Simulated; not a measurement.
# HfMg3 (Pmm2): charge-density difference against the sublattices from a Python script

Wanted for HfMg3 (Pmm2): a charge-density difference against the sublattices.

Computed with an electronic-structure code, driven from Python. Level of theory: DFT PBEsol, plane waves, PAW.

### Step 1. Starting point

Symmetry: Pmm2, No. 25, orthorhombic system. The conventional cell has a = 3.026 Å, b = 5.089 Å, c = 5.794 Å, α = 90.00°, β = 90.00°, γ = 90.00°. Around Mg (site symmetry mm2) lie 8 Mg at 3.03 to 3.17 Å and 4 Hf at 3.26 to 3.28 Å. Mg (site symmetry mm2) has 8 Mg at 3.03 to 3.35 Å and 4 Hf at 3.13 Å in its first shell of neighbours. Around Mg (site symmetry mm2) lie 10 Mg at 3.03 to 3.35 Å and 2 Hf at 3.12 Å. Around Hf (site symmetry mm2) lie 2 Hf at 3.03 Å and 10 Mg at 3.12 to 3.28 Å.

The script holds or builds the structure itself.

### Step 2. Script

File drho_hfmg3.py:

```python
'''Density difference of HfMg3 against its sublattices.'''

import dft as az
import numpy as np

FUNCTIONAL = 'pbesol'
OCCUPATIONS = 'Fermi-Dirac'
WIDTH_EV = 0.05
ECUT = 460
KGRID = (8, 5, 4)

VECTORS = np.array([
    [3.025734, 0.0, 0.0],
    [0.0, 5.089323, 0.0],
    [0.0, 0.0, 5.793508],
])
SITES = [
    ('Mg', (0.0, 0.0, 0.658085)),
    ('Mg', (0.0, 0.5, 0.33285)),
    ('Mg', (0.5, 0.5, 0.849183)),
    ('Hf', (0.5, 0.0, 0.159882)),
]


def build(cell):
    crystal = az.Crystal(lattice=az.Lattice.of(cell))
    for symbol, position in SITES:
        crystal = crystal.atom(symbol, position)
    return crystal

# same cell, cutoff and mesh for the crystal and its parts
def solve(crystal):
    return (
        crystal.calculation()
        .functional(FUNCTIONAL)
        .occupations(OCCUPATIONS, width=WIDTH_EV)
        .basis(ECUT, grid_basis='typed')
        .kpoints(*KGRID)
        .density()
        .run(threads=1)
    )


whole = solve(build(VECTORS))
difference = whole.density().channels[0].density_e_per_ang3.copy()
binding = whole.report['free_energy_ev']
for element in ['Mg', 'Hf']:
    part = az.Crystal(lattice=az.Lattice.of(VECTORS))
    for symbol, position in SITES:
        if symbol == element:
            part = part.atom(symbol, position)
    alone = solve(part)
    difference -= alone.density().channels[0].density_e_per_ang3
    binding -= alone.report['free_energy_ev']
    print(f'{element} sublattice: {alone.report["n_electrons"]:g} electrons, {alone.report["n_iterations"]} iterations')

voxel = abs(np.linalg.det(VECTORS)) / difference.size
print(f'energy of the crystal less its unpolarised sublattices: {binding / len(SITES):.4f} eV/atom')
print(f'net charge of the difference {difference.sum() * voxel:.5f} e, charge rearranged {0.5 * np.abs(difference).sum() * voxel:.3f} e')
print(f'extremes {difference.min():.4f} and {difference.max():.4f} e/A^3')
for (symbol, position) in SITES:
    index = tuple(int(round(p * n)) % n for p, n in zip(position, difference.shape))
    print(f'  change of the pseudo-density at the grid point nearest {symbol}: {difference[index]:+.4f} e/A^3')
profile = difference.mean(axis=(0, 1))
print('planar mean along the third vector:', np.round(profile[:: max(len(profile) // 12, 1)], 4))
```

### Step 3. The input behind the calls

The package turns the script's settings into the engine's input (first run):

```yaml
crystal:
  lattice:
    - [3.025734, 0.0, 0.0]
    - [0.0, 5.089323, 0.0]
    - [0.0, 0.0, 5.793508]
  atoms:
    - { symbol: Mg, position: [0.0, 0.0, 0.658085] }
    - { symbol: Mg, position: [0.0, 0.5, 0.33285] }
    - { symbol: Mg, position: [0.5, 0.5, 0.849183] }
    - { symbol: Hf, position: [0.5, 0.0, 0.159882] }
basis:
  ecutwfc: 460.0
  fft_grid_basis: typed
kpoints:
  mp_grid:
    grid: [8, 5, 4]
hamiltonian:
  xc: pbesol
scf:
  occupations:
    method: fermi_dirac
    width: 0.05
output:
  write_density: true
```

### Step 4. The run

Started as:

```console
python drho_hfmg3.py
```

Standard output:

```text
Mg sublattice: 30 electrons, 6 iterations
Hf sublattice: 26 electrons, 9 iterations
energy of the crystal less its unpolarised sublattices: -1.2348 eV/atom
net charge of the difference 0.00000 e, charge rearranged 0.673 e
extremes -0.1028 and 0.1006 e/A^3
  change of the pseudo-density at the grid point nearest Mg: -0.0126 e/A^3
  change of the pseudo-density at the grid point nearest Mg: -0.0199 e/A^3
  change of the pseudo-density at the grid point nearest Mg: -0.0044 e/A^3
  change of the pseudo-density at the grid point nearest Hf: -0.0877 e/A^3
planar mean along the third vector: [ 0.0031 -0.007  -0.009  -0.0058  0.0041  0.0107  0.0125  0.0063 -0.0035
 -0.012  -0.0136 -0.0092  0.002   0.0103  0.0112]
```

Wall time 21 s (1 thread of Arm Neoverse V1, shared host); peak memory 0.44 GiB.

### Step 5. Inputs of later runs

The engine's inputs for the other runs:

Run 2, against run 1:

```diff
@@ -10 +9,0 @@
-    - { symbol: Hf, position: [0.5, 0.0, 0.159882] }
```

Run 3, against run 1:

```diff
@@ -7,3 +6,0 @@
-    - { symbol: Mg, position: [0.0, 0.0, 0.658085] }
-    - { symbol: Mg, position: [0.0, 0.5, 0.33285] }
-    - { symbol: Mg, position: [0.5, 0.5, 0.849183] }
```

### Step 6. Run by run

From the records of these 3 runs:

| run | system | space group | energy (eV/atom) | volume (Å³/atom) | SCF cycles | CPU time (s) |
| --- | --- | --- | --- | --- | --- | --- |
| 1 | HfMg3 (4 atoms) | Pmm2 | -5333.3624 | 22.30 | 8 | 11 |
| 2 | Mg (3 atoms) | Pmm2 | -1911.7613 | 29.74 | 6 | 5.1 |
| 3 | Hf (1 atom) | Pmmm | -15593.2265 | 89.21 | 9 | 4.3 |

Energies are free energies F = E - TS of the smeared occupations. Totals carry meaning only in balanced differences at one level of theory.

### Step 7. Outcome

| quantity | value |
| --- | --- |
| crystal less its sublattices | -1.2348 eV/atom |
| runs compared | 3 |

**Reading.** All 3 runs converged, in 6 to 9 cycles. Spin is left out of this run. For a metal this k-point mesh is coarse: on a finer one energies can move by several to tens of meV an atom and pressures by half a GPa or more, differences at one mesh by less. Spin-orbit coupling, which matters for elements this heavy, is left out. The fields are valence quantities on the plane-wave grid; their values near the nuclei depend on the potentials. The structure comes from a database of computed cells and needn't be a stable or known phase. Charge moved counts every rearrangement, bonding and polarisation too, and is no transfer between atoms; the bare sublattices are artificial references.
